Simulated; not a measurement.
# Rb2CoF6 (Fm-3m): one cell, many starting occupations (series 2), part 3 of 4

Aim: start the open shells of Rb2CoF6 (Fm-3m) from different occupation matrices at one fixed cell, and see in which states the SCF ends. Cell and atoms stay fixed.

DFT PBE without U, plane waves, PAW. The steps go on from the part before.

### 4 Random orbitals: fully mixed, one electron fewer

input.yaml reads:

```yaml
crystal:
  lattice:
    - [0.0, 4.22999968, 4.22999968]
    - [4.22999968, 0.0, 4.22999968]
    - [4.22999968, 4.22999968, 0.0]
  atoms:
    - { symbol: Rb, position: [0.25, 0.25, 0.25] }
    - { symbol: Rb, position: [0.75, 0.75, 0.75] }
    - { symbol: Co, position: [0.0, 0.0, 0.0], spin: 4.0 }
    - { symbol: F, position: [0.805, 0.195, 0.195] }
    - { symbol: F, position: [0.195, 0.805, 0.195] }
    - { symbol: F, position: [0.195, 0.805, 0.805] }
    - { symbol: F, position: [0.805, 0.195, 0.805] }
    - { symbol: F, position: [0.195, 0.195, 0.805] }
    - { symbol: F, position: [0.805, 0.805, 0.195] }
basis:
  ecutwfc: 420
  ecutrho_ratio: 4
kpoints:
  mp_grid: { grid: [4, 4, 4] }
hamiltonian:
  xc: pbe
  hubbard:
    sites:
      - { site: 2, l: d, u_eff: 0.0, starting_ns: [{ spin: up, occupation_matrix: s2up }, { spin: down, occupation_matrix: s2down }] }
    occupation_matrices:
      s2up:
        matrix:
          - [0.53264, -0.2444, 0.34731, 0.15436, 0.1415]
          - [-0.2444, 0.83342, 0.19409, 0.08626, 0.07907]
          - [0.34731, 0.19409, 0.69419, -0.12258, -0.11237]
          - [0.15436, 0.08626, -0.12258, 0.91552, -0.04994]
          - [0.1415, 0.07907, -0.11237, -0.04994, 0.92422]
      s2down:
        matrix:
          - [0.02, 0.0, 0.0, 0.0, 0.0]
          - [0.0, 0.02, 0.0, 0.0, 0.0]
          - [0.0, 0.0, 0.02, 0.0, 0.0]
          - [0.0, 0.0, 0.0, 0.02, 0.0]
          - [0.0, 0.0, 0.0, 0.0, 0.02]
    ns_hold: until_converged
scf:
  occupations: { method: gaussian, width: 0.05 }
  lower_state_search: "off"
  max_iter: 150
output:
  forces: true
  stress: true
  eigenvalues: true
  populations: true
  hubbard: { sites: [{ site: 2, l: d }] }
magnetization:
  spin_polarized: true
```

The typed matrices are held until the SCF converges, then released.

Launch:

```
$ dft run input.yaml --threads 4 --pin off --max-ram 6144MiB --backend cpu --events-out ev --progress --plain --runs-dir out
```

Output:

```text
Warning: crystal.symmetry: narrowed to the stabiliser of the occupation matrices — unitary ops 48 → 2; lowered by the specified shell (site 2, l: d); largest admitted image defect 4.4e-16, smallest excluded 3.1e-1 — at a splitting's scale: the group the occupation matrices' own texture admits
Warning: RAYON_NUM_THREADS=4 ignored (pool sized by the plan → 4); use --threads N
Rb: projections on atomic orbitals take those of the free atom [Ar 3d10] 4s2 4p6 5s1, of charge +0.00 (hamiltonian.pseudopotentials.projection_atoms); the dataset's partial waves leave at most 2.5e-6 of an orbital's norm unspanned inside its sphere
Co: projections on atomic orbitals take those of the free atom [Ne] 3s2 3p6 3d7 4s2, of charge +0.00 (hamiltonian.pseudopotentials.projection_atoms); the dataset's partial waves leave at most 1.4e-6 of an orbital's norm unspanned inside its sphere
F: projections on atomic orbitals take those of the free atom [He] 2s2 2p5, of charge +0.00 (hamiltonian.pseudopotentials.projection_atoms); the dataset's partial waves leave at most 1.6e-8 of an orbital's norm unspanned inside its sphere
Engine: dft, aarch64-unknown-linux-gnu
Pseudopotentials: kind: paw
Pseudopotential: Rb, paw, valence charge 9, recommended cutoff 420 eV (normal), Rb.paw
Pseudopotential: Co, paw, valence charge 17, recommended cutoff 420 eV (normal), Co.paw
Pseudopotential: F, paw, valence charge 7, recommended cutoff 420 eV (normal), F.paw
Functional definition: PBE
  parameter kappa = 0.804
  parameter beta = 0.06672455060314922
  exchange = pbe_x(kappa = kappa, mu = beta*pi^2/3)
  correlation = pbe_c(beta = beta)
Crystal: 9 atoms, lattice volume = 151.374 Å³
Basis set: ecut = 420 eV, 2891 PW (Γ), exchange–correlation on 80×80×80 points (8 copies of the dense FFT grid, shifted against one another)
Bands: 50, of which v1, the nominal top of the filled ones, is band 39 counted from 1 (38 counted from 0)
Symmetry: 2 space group operations
k-points: 36 of 64
Non-local potential: Rb, projectors of the file, l = 0: 3, l = 1: 2, l = 2: 2
Non-local potential: Co, projectors of the file, l = 0: 3, l = 1: 2, l = 2: 3, l = 3: 1
Non-local potential: F, projectors of the file, l = 0: 2, l = 1: 2, l = 2: 1
PAW form: soft (Blöchl's): semilocal exchange-correlation on the pseudo side does not see the compensation charge
PAW one-centre angular grid: Rb, 110 points (default); XC on 64 Gauss nodes
PAW one-centre angular grid: Co, 590 points (default); XC on 64 Gauss nodes
PAW one-centre angular grid: F, 110 points (default); XC on 64 Gauss nodes
Initial density: superposition of atomic densities (chi_scale 0.1, normalization cell, long waves kept (reshape's long-wave potential 0.00 eV rms))
Starting moments: Σ|m| = 4 μB on 1 of 9 sites
Initial wavefunctions: pseudopotential atomic-orbital guess
Functional: x = pbe(κ = 0.804, μ = 0.2195149727645171), c = pbe(β = 0.06672455060314922)
SCF iter   1: F=—  HF=-16494.430896 eV  |F-HF|=—  |Δ(HF+E_count)|=         —  Δρ=5.82e-2 (↑5.10e-2 ↓5.82e-2)  dr2=9.43e0  dr2_m=2.43e0  M=5.000 μB ∫|m|=5.000 μB  β_m=1.00  ethr=3.10e-3  ⟨swp⟩=8.3  Hψ=16525  notcnv=0  defer=1
preconditioner: auto → Resta (q_TF=auto, 2.438 Å⁻¹)  ε∞=3.5  [insulator: Δε(μ)=0.591 eV  Ē_g=15.354 eV  σ=0.050 eV  W_gap=1.00  n_scr=26 (ndim 8)  ℏωp=24.3 eV  f_vac=0.138  D(μ)=0.00/eV (n_scr^D=0)  ε∞_Penn≈3.5]
spin=Collinear: Resta preconditioning applied to the charge; magnetization (m = ρ↑ − ρ↓) channel mixes plain (no charge-response kernel on spin).
SCF iter   2: F=—  HF=-16492.249030 eV  |F-HF|=—  |Δ(HF+E_count)|=    2.18e0  Δρ=2.14e-2 (↑1.84e-2 ↓2.14e-2)  dr2=4.20e0  dr2_m=4.30e-2  M=5.000 μB ∫|m|=5.000 μB  β_m=1.00  ethr=3.10e-3  ⟨swp⟩=2.6  Hψ=6807  notcnv=0  defer=437
SCF iter   3: F=—  HF=-16491.611621 eV  |F-HF|=—  |Δ(HF+E_count)|=   6.37e-1  Δρ=9.23e-3 (↑9.23e-3 ↓8.68e-3)  dr2=8.97e-1  dr2_m=7.46e-4  M=5.000 μB ∫|m|=5.000 μB  β_m=1.00  ethr=3.10e-3  ⟨swp⟩=3.7  Hψ=6519  notcnv=0  defer=437
SCF iter   4: F=—  HF=-16491.637247 eV  |F-HF|=—  |Δ(HF+E_count)|=   2.56e-2  Δρ=5.53e-3 (↑5.53e-3 ↓5.44e-3)  dr2=1.46e-1  dr2_m=2.57e-3  M=5.000 μB ∫|m|=5.000 μB  β_m=0.30  ethr=1.17e-3  ⟨swp⟩=3.2  Hψ=6410  notcnv=0  defer=437
SCF iter   5: F=—  HF=-16491.764978 eV  |F-HF|=—  |Δ(HF+E_count)|=   1.28e-1  Δρ=2.88e-3 (↑2.60e-3 ↓2.88e-3)  dr2=3.06e-2  dr2_m=2.03e-3  M=5.000 μB ∫|m|=5.001 μB  β_m=0.30  ethr=1.89e-4  ⟨swp⟩=2.3  Hψ=6892  notcnv=0  defer=457
SCF iter   6: F=—  HF=-16491.838549 eV  |F-HF|=—  |Δ(HF+E_count)|=   7.36e-2  Δρ=1.43e-3 (↑1.20e-3 ↓1.43e-3)  dr2=4.35e-3  dr2_m=1.45e-3  M=5.000 μB ∫|m|=5.001 μB  β_m=0.30  ethr=3.98e-5  ⟨swp⟩=2.0  Hψ=6286  notcnv=0  defer=457
SCF iter   7: F=—  HF=-16491.875924 eV  |F-HF|=—  |Δ(HF+E_count)|=   3.74e-2  Δρ=8.87e-4 (↑8.87e-4 ↓8.71e-4)  dr2=1.43e-3  dr2_m=7.70e-4  M=5.000 μB ∫|m|=5.001 μB  β_m=0.30  ethr=5.66e-6  ⟨swp⟩=2.0  Hψ=5306  notcnv=0  defer=457
Mixer restart at iter 7: flushing history
spin-set hold released at iteration 7 (site moments contracting): the magnetisation degrees of freedom join the quasi-Newton model from the next iteration; the mixer history was flushed
SCF iter   8: F=—  HF=-16491.894778 eV  |F-HF|=—  |Δ(HF+E_count)|=   1.89e-2  Δρ=6.71e-4 (↑6.71e-4 ↓6.22e-4)  dr2=9.21e-4  dr2_m=4.04e-4  M=5.000 μB ∫|m|=5.001 μB  β_m=0.65  ethr=1.85e-6  ⟨swp⟩=2.0  Hψ=5303  notcnv=0  defer=457
SCF iter   9: F=—  HF=-16491.914166 eV  |F-HF|=—  |Δ(HF+E_count)|=   1.94e-2  Δρ=1.84e-4 (↑9.96e-5 ↓1.84e-4)  dr2=1.26e-4  dr2_m=1.47e-5  M=5.000 μB ∫|m|=5.001 μB  β_m=0.82  ethr=1.20e-6  ⟨swp⟩=3.0  Hψ=6250  notcnv=0  defer=457
[... 40 lines left out ...]
SCF iter  49: F=—  HF=-16512.935946 eV  |F-HF|=—  |Δ(HF+E_count)|=   5.66e-5  Δρ=8.31e-4 (↑3.07e-4 ↓8.31e-4)  dr2=6.34e-4  dr2_m=1.89e-4  M=1.000 μB ∫|m|=1.078 μB  β_m=0.87  ethr=1.10e-10  ⟨swp⟩=4.4  Hψ=12216  notcnv=0  defer=328
SCF iter  50: F=—  HF=-16512.935927 eV  |F-HF|=—  |Δ(HF+E_count)|=   1.91e-5  Δρ=4.75e-4 (↑2.04e-4 ↓4.75e-4)  dr2=2.27e-4  dr2_m=6.19e-5  M=1.000 μB ∫|m|=1.077 μB  β_m=0.76  ethr=1.10e-10  ⟨swp⟩=4.1  Hψ=11251  notcnv=0  defer=328
SCF iter  51: F=—  HF=-16512.935914 eV  |F-HF|=—  |Δ(HF+E_count)|=   1.29e-5  Δρ=2.57e-4 (↑5.51e-5 ↓2.57e-4)  dr2=2.94e-5  dr2_m=2.12e-5  M=1.000 μB ∫|m|=1.077 μB  β_m=0.64  ethr=1.10e-10  ⟨swp⟩=4.0  Hψ=11002  notcnv=0  defer=328
SCF iter  52: F=—  HF=-16512.935919 eV  |F-HF|=—  |Δ(HF+E_count)|=   4.51e-6  Δρ=4.64e-5 (↑7.90e-6 ↓4.64e-5)  dr2=1.60e-6  dr2_m=7.46e-7  M=1.000 μB ∫|m|=1.077 μB  β_m=0.65  ethr=1.10e-10  ⟨swp⟩=3.0  Hψ=8849  notcnv=0  defer=328
SCF iter  53: F=—  HF=-16512.935919 eV  |F-HF|=—  |Δ(HF+E_count)|=   1.19e-7  Δρ=2.51e-5 (↑4.15e-6 ↓2.51e-5)  dr2=2.76e-7  dr2_m=2.30e-7  M=1.000 μB ∫|m|=1.077 μB  β_m=0.73  ethr=1.10e-10  ⟨swp⟩=2.5  Hψ=7465  notcnv=0  defer=328
iter 54 did not close the SCF: its close was put off for a magnetic moment that had not settled (scf_convergence_deferred on its scf_iter line)
SCF iter  54: F=-16512.935919 eV  HF=-16512.935919 eV  |F-HF|=1.78e-8  |Δ(HF+E_count)|=   1.16e-7  Δρ=8.99e-6 (↑2.27e-6 ↓8.99e-6)  dr2=6.20e-8  dr2_m=2.88e-8  M=1.000 μB ∫|m|=1.077 μB  β_m=0.86  ethr=1.10e-10  ⟨swp⟩=10.9  Hψ=17700  notcnv=0
iter 55 did not close the SCF: its close was put off for a magnetic moment that had not settled (scf_convergence_deferred on its scf_iter line)
SCF iter  55: F=-16512.935919 eV  HF=-16512.935919 eV  |F-HF|=2.50e-9  |Δ(HF+E_count)|=   3.91e-8  Δρ=8.36e-6 (↑1.42e-6 ↓8.36e-6)  dr2=2.91e-8  dr2_m=2.16e-8  M=1.000 μB ∫|m|=1.077 μB  β_m=0.80  ethr=8.06e-11  ⟨swp⟩=2.0  Hψ=12796  notcnv=0
SCF iter  56: F=-16512.935919 eV  HF=-16512.935919 eV  |F-HF|=5.02e-10  |Δ(HF+E_count)|=   8.71e-9  Δρ=1.64e-6 (↑5.29e-7 ↓1.64e-6)  dr2=2.19e-9  dr2_m=8.68e-10  M=1.000 μB ∫|m|=1.077 μB  ethr=3.78e-11  ⟨swp⟩=2.1  Hψ=11765  notcnv=0
WARN: hamiltonian.hubbard: on 2 of 2 specified blocks the occupation matrix of this SCF's result fails the test of the specified filling. At site 2 ↑ (sites count from 0 in the list of atoms of the cell that this SCF solves) the least filled combination of the orbitals specified full has occupation 0.435, and the fullest combination of the orbitals specified empty has occupation 0.712; the filling counts as kept where the first is at least 0.75 and exceeds the second by more than 0.25. The same holds at site 2 ↓. The state of this SCF's result may not hold the specified filling, though these bounds can also misjudge a state that does. This warning does not say which state is lower in energy, or whether the specified filling is a self-consistent state at all; see hamiltonian.hubbard.sites[].starting_ns, Limitations, and scf.initial_density.shell_occupations in the input reference
SCF 1 converged in 56 iterations: F = -16512.935919 eV  dr2 = 2.19e-9
SCF converged after 56 iterations
Magnetization: 1.0000 μB (39.0000 up, 38.0000 down)
Absolute magnetization: 1.0807 μB (∫|ρ↑−ρ↓|, with the PAW one-centre terms)
Spin contamination: 0.0047 ħ² per cell (⟨S²⟩ above its minimum at these occupations)
Per-site moments (μB) at R_I (Å): [(0.0019446916421552247, 1.2486527423504272), (0.001944691642155068, 1.248652742350427), (0.708065501258184, 0.6805011985199998), (0.025909622300209115, 0.6805011985199999), (0.02591141535530843, 0.6805011985199999), (0.025909622300209115, 0.6805011985199998), (0.02591141535530842, 0.6805011985199998), (0.025907412801861058, 0.6805011985199999), (0.025907412801860957, 0.6805011985199998)]
Free energy (F): -16512.935919 eV
Harris-Foulkes:  -16512.935919 eV  (|F-HF|=5.02e-10)
Internal energy: -16512.935541 eV  (E = F + TS)
E sigma→0 (E₀):  -16512.935730 eV
Entropy (-TS):   -0.000378 eV (-0.042 meV/atom)
Fermi energy:    3.666377 eV
--- Per-component energies (eV) ---
  E_band       = -915.551466
  E_kinetic    = 2091.742066
  E_local      = -12262.564671  (includes V_loc(G=0)·N_el)
  E_nonlocal   = 1237.030752
  E_hartree    = 5030.476173
  E_xc         = -903.794638
  E_vxc        = -1099.254192  (∫ρ·V_xc dr)
  E_paw        = -7947.110513  (= ΣΔE_a)
  E_vpaw       = -943.469572  (= ΣTr[D̂ρ^β])
  E_aug_tail   = 0.012316  (compensation charges beyond the density's cutoff)
  E_ewald      = -3758.727026
  E_smearing   = -0.000378  (= −TS)
  E_closure    = 0.000000  (closes the sum)
  Σ components = -16512.935919   (vs F -16512.935919, Δ=0.00e0)
--- Specified on-site occupations, and those of the state reported ---
  electrons in the specified blocks: 4.0000 specified, 6.9395 found
  site 2 (l=d) ↓: largest change of an orbital's occupation 0.9677; electrons 0.1000 specified, 3.0887 found; spectral distance 1.5001
  site 2 (l=d) ↑: largest change of an orbital's occupation 0.7683; electrons 3.9000 specified, 3.8508 found; spectral distance 0.6784
--- Forces (eV/Å), atoms counted from 1 ---
  atom   1  Rb    -0.00227337     0.00227359     0.00227182
  atom   2  Rb     0.00227337    -0.00227359    -0.00227182
  atom   3  Co     0.00000000     0.00000000     0.00000000
  atom   4  F      5.45691065     0.02697758     0.02698963
  atom   5  F      0.02697950     5.45689075    -0.02698753
  atom   6  F     -5.45691065    -0.02697758    -0.02698963
  atom   7  F     -0.02697950    -5.45689075     0.02698753
  atom   8  F      0.02698276    -0.02697870     5.45695901
  atom   9  F     -0.02698276     0.02697870    -5.45695901
  max |Σ_I F_I| component: 4.37e-16 eV/Å
--- Stress (GPa, compression-positive) ---
       19.627593       0.123862       0.123880
        0.123854      19.627443      -0.123864
        0.123906      -0.123898      19.627811
  P = ⅓ Tr σ = 19.6276 GPa (196.276 kbar)
--- Band table (eV; the first three rows and the last of 72) ---
  k-point 0 ↑: bands = ["-93.4426", "-57.5031", "-56.3445", "-56.3444", "-21.2454", "-21.1093", "-20.0546", "-19.0211", "-19.0210", "-18.9837", "-18.9654", "-18.9654", "-5.6144", "-5.5822", "-5.5822", "-5.2607", "-5.2470", "-5.2470", "-3.1492", "-3.1491", "-2.8271", "-2.7400", "-2.3734", "-2.3734", "-1.4367", "-1.3651", "-1.3651", "0.2735", "0.2735", "0.3613", "0.5212", "0.5741", "0.5741", "1.1968", "1.1969", "1.2813", "2.2098", "3.1414", "3.1414", "6.3420", "6.3421", "8.7398", "11.0689", "11.0689", "11.9237", "11.9395", "11.9395", "14.0006", "14.0203", "14.0203"]
  k-point 1 ↑: bands = ["-93.4426", "-57.5031", "-56.3446", "-56.3444", "-21.2116", "-21.1172", "-20.0895", "-19.0241", "-19.0241", "-18.9820", "-18.9664", "-18.9633", "-5.5375", "-5.5105", "-5.4328", "-5.2785", "-5.2660", "-5.2185", "-3.1656", "-3.1637", "-2.8914", "-2.6625", "-2.5093", "-2.4239", "-1.4806", "-1.3999", "-1.3420", "0.2326", "0.2803", "0.3344", "0.4026", "0.5192", "0.5639", "1.1624", "1.1718", "1.2478", "2.2005", "3.1090", "3.1431", "6.2964", "6.2978", "9.3544", "11.4471", "11.4480", "11.6424", "12.3036", "12.3160", "13.6091", "13.7107", "13.7258"]
  k-point 2 ↑: bands = ["-93.4426", "-57.5031", "-56.3446", "-56.3444", "-21.1571", "-21.1440", "-20.1259", "-19.0269", "-19.0269", "-18.9807", "-18.9672", "-18.9613", "-5.4298", "-5.4048", "-5.3284", "-5.3168", "-5.2361", "-5.2116", "-3.1842", "-3.1839", "-2.9683", "-2.6949", "-2.5351", "-2.4743", "-1.5786", "-1.3834", "-1.3194", "0.1832", "0.2582", "0.2655", "0.3333", "0.5122", "0.5580", "1.1245", "1.1450", "1.2123", "2.1912", "3.0763", "3.1447", "6.2532", "6.2559", "10.3461", "11.1038", "12.1523", "12.1531", "12.5565", "12.5649", "13.1722", "13.4322", "13.4456"]
  k-point 35 ↓: bands = ["-92.4480", "-56.0159", "-55.6509", "-55.6509", "-21.1539", "-21.1418", "-20.0749", "-18.9709", "-18.9708", "-18.9192", "-18.9138", "-18.9083", "-5.4057", "-5.3975", "-5.3220", "-5.3147", "-5.2349", "-5.2102", "-3.0161", "-3.0081", "-2.6041", "-2.4704", "-2.3127", "-2.2819", "-1.5431", "-1.3203", "-1.2914", "0.2671", "0.3057", "0.3096", "0.4227", "0.5782", "0.5866", "1.2346", "1.2355", "1.2587", "3.4921", "3.5606", "3.7909", "6.6487", "6.6554", "10.3548", "11.1224", "12.1685", "12.1686", "12.5708", "12.5747", "13.1832", "13.4448", "13.4494"]
Occupation matrices written to <dir>
--- Löwdin populations: 9 sites ---
  site symbol       q [e]    m [muB]
     0     Rb      8.1468     0.0019
     1     Rb      8.1468     0.0019
     2     Co     15.4637     0.7484
     3      F      7.5017     0.0400
     4      F      7.5016     0.0400
     5      F      7.5017     0.0400
     6      F      7.5016     0.0400
     7      F      7.5017     0.0400
     8      F      7.5017     0.0400
  spilling = 0.003023 (of n_electrons = 77.000000)
--- Occupation matrices: 1 shell (run DFT+U table (all-electron-ortho-atomic); ε = 2.00e-2, provisional) ---
  Co2 d_3D: site group Oh (m-3m)
  Co2 d_3D up     Tr n = 3.8508  λ = 0.435 0.435 0.994 0.994 0.994  [2× z2 0.50 (Eg 1.00) Eg(1.00) | 3× xy 0.33 (T2g 1.00) T2g(1.00)]
  Co2 d_3D dn     Tr n = 3.0887  λ = 0.300 0.407 0.407 0.988 0.988  [xy 0.33 (T2g 1.00) T2g(1.00) | 2× z2 0.50 (Eg 0.99) Eg(0.99) | 2× xz 0.33 (T2g 0.99) T2g(0.99)]
  specified occupation → Co2 d_3D up: matrix, ‖Δ‖_F = 0.9932, Tr Δ = +0.0492, displaced = 0.8402, d_λ = 0.6784; orbital distance = 0.9977
  specified occupation → Co2 d_3D dn: matrix, ‖Δ‖_F = 1.5001, Tr Δ = -2.9887, displaced = 1.4944, d_λ = 1.5001; orbital distance = 0.0000
  Tr n, λ and their labels are of the run-group-symmetrised matrices; stabiliser: 12 of 96 elements of G0×{1,Θ} (closed), max defect 9.1e-5 at τ = 4.2e-3
```

Run time: 87 s. Hardware: 4 threads of Arm Neoverse V1, shared host; peak memory 0.84 GiB.

End state: a gap on the mesh of 0.15 eV, pressure 19.6 GPa, moments in spheres Co 0.71 μB, largest force component 5.46 eV/Å, 2 symmetry operations imposed. The program reports that the typed filling wasn't kept.

The shells' filling, with natural orbitals sorted by occupation:

| shell | channel | electrons | over 0.8 | 0.2 to 0.8 | under 0.2 |
| --- | --- | --- | --- | --- | --- |
| Co 3d (atom 3) | up | 3.85 | 3 | 2 | 0 |
| Co 3d (atom 3) | down | 3.09 | 2 | 3 | 0 |

[end of part 3 of 4]
